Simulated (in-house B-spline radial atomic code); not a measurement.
# I⁴⁺: ionisation energy by several methods

How far do functionals differ on the ionisation energy of I⁴⁺? Each run solves I⁴⁺ and then the next ion ([Kr] 4d10 5s2).

The numbers are computed with in-house B-spline radial atomic code version 1 (scalar-relativistic (X2C), several functionals, spin-polarised; spherical all-electron atom at the radial basis limit), except any that are marked as measured or tabulated.

## 1. The system

- element: iodine (Z = 53)
- charge: +4
- electrons: 49
- configuration: [Kr] 4d10 5s2 5p1
- nucleus: Fermi, rms radius 4.750 fm

The outer shells:

[Kr] 4d10 5s2 5p1
```
[Kr] core
4d [↑↓][↑↓][↑↓][↑↓][↑↓]
5s [↑↓]
5p [↑ ][  ][  ]
```

Where spins are not typed, each open shell is filled with up spins first.

## 2. LDA (PW92)

The run's settings:

```ini
Z = 53
electrons = 49.0
configuration = [Kr] 4d10 5s2 5p1
hamiltonian = x2c
method = lda,pw
spin_polarised = True
nucleus = fermi
rms_radius = 4.75
mass_number = 127
atomic_mass = 126.904472592
speed_of_light = 137.035999084
```

## 3. PBE

Changes to the settings of step 2:

```diff
@@ -4,3 +4,3 @@
 hamiltonian = x2c
-method = lda,pw
+method = pbe,pbe
 spin_polarised = True
```

## 4. SCAN

Changes to the settings of step 3:

```diff
@@ -4,3 +4,3 @@
 hamiltonian = x2c
-method = pbe,pbe
+method = scan,scan
 spin_polarised = True
```

## 5. AM05

Changes to the settings of step 4:

```diff
@@ -4,3 +4,3 @@
 hamiltonian = x2c
-method = scan,scan
+method = am05
 spin_polarised = True
```

## 6. revTPSS

Changes to the settings of step 5:

```diff
@@ -4,3 +4,3 @@
 hamiltonian = x2c
-method = am05
+method = revtpss,revtpss
 spin_polarised = True
```

## 7. exchange-only LDA

Changes to the settings of step 6:

```diff
@@ -4,3 +4,3 @@
 hamiltonian = x2c
-method = revtpss,revtpss
+method = lda,
 spin_polarised = True
```

Q: The tabulated ionisation energy is 51.52 ± 0.04 eV (measured; NIST Atomic Spectra Database). What does each method give, and which comes nearest?

**Answer**, as computed:

| method | rung | total energy (hartree) | ΔSCF (eV) | −ε highest (eV) | ΔSCF less tabulated (eV) |
| --- | --- | --- | --- | --- | --- |
| LDA (PW92) | LDA | -7105.4645 | 50.752 | 45.524 (5p up) | -0.768 |
| exchange-only LDA | LDA | -7100.5693 | 49.472 | 44.326 (5p up) | -2.048 |
| PBE | GGA | -7111.5844 | 50.335 | 45.202 (5p up) | -1.185 |
| AM05 | GGA | -7105.7988 | 50.376 | 45.260 (5p up) | -1.144 |
| SCAN | meta-GGA | -7112.4643 | 50.324 | 45.361 (5p up) | -1.196 |
| revTPSS | meta-GGA | -7110.6188 | 50.115 | 45.138 (5p up) | -1.405 |

Against the tabulated ionisation energy, 51.52 ± 0.04 eV (measured; NIST Atomic Spectra Database), the best here is LDA (PW92) (-0.768 eV) and the worst exchange-only LDA (-2.048 eV, or 4.0 %). Mean absolute error by rung (exchange-only levels left out): LDA 0.77 eV, GGA 1.16 eV, meta-GGA 1.30 eV. Relativistic terms that these runs lack can be as large as the gaps between close methods, so the nearest may be so by luck. PBE is off by -1.185 eV. Spin-orbit coupling is left out. Open shells are averaged (over orientations, and over spins where the run is restricted), while tables refer to the lowest levels. For the semilocal functionals minus the highest level recovers only 90 % of their own ΔSCF value, a mark of self-interaction.

Members of this set that are not shown: 12 used exact exchange with fractional occupations of an open shell, which is unsound here.

**Sources of the measured values.**

From NIST Atomic Spectra Database: ionisation energy of I⁴⁺ 51.52 ± 0.04 eV.

Run times: 6 timed runs behind this needed 0.32 to 0.59 s of wall time each (median 0.35 s), on one thread (processor not recorded).
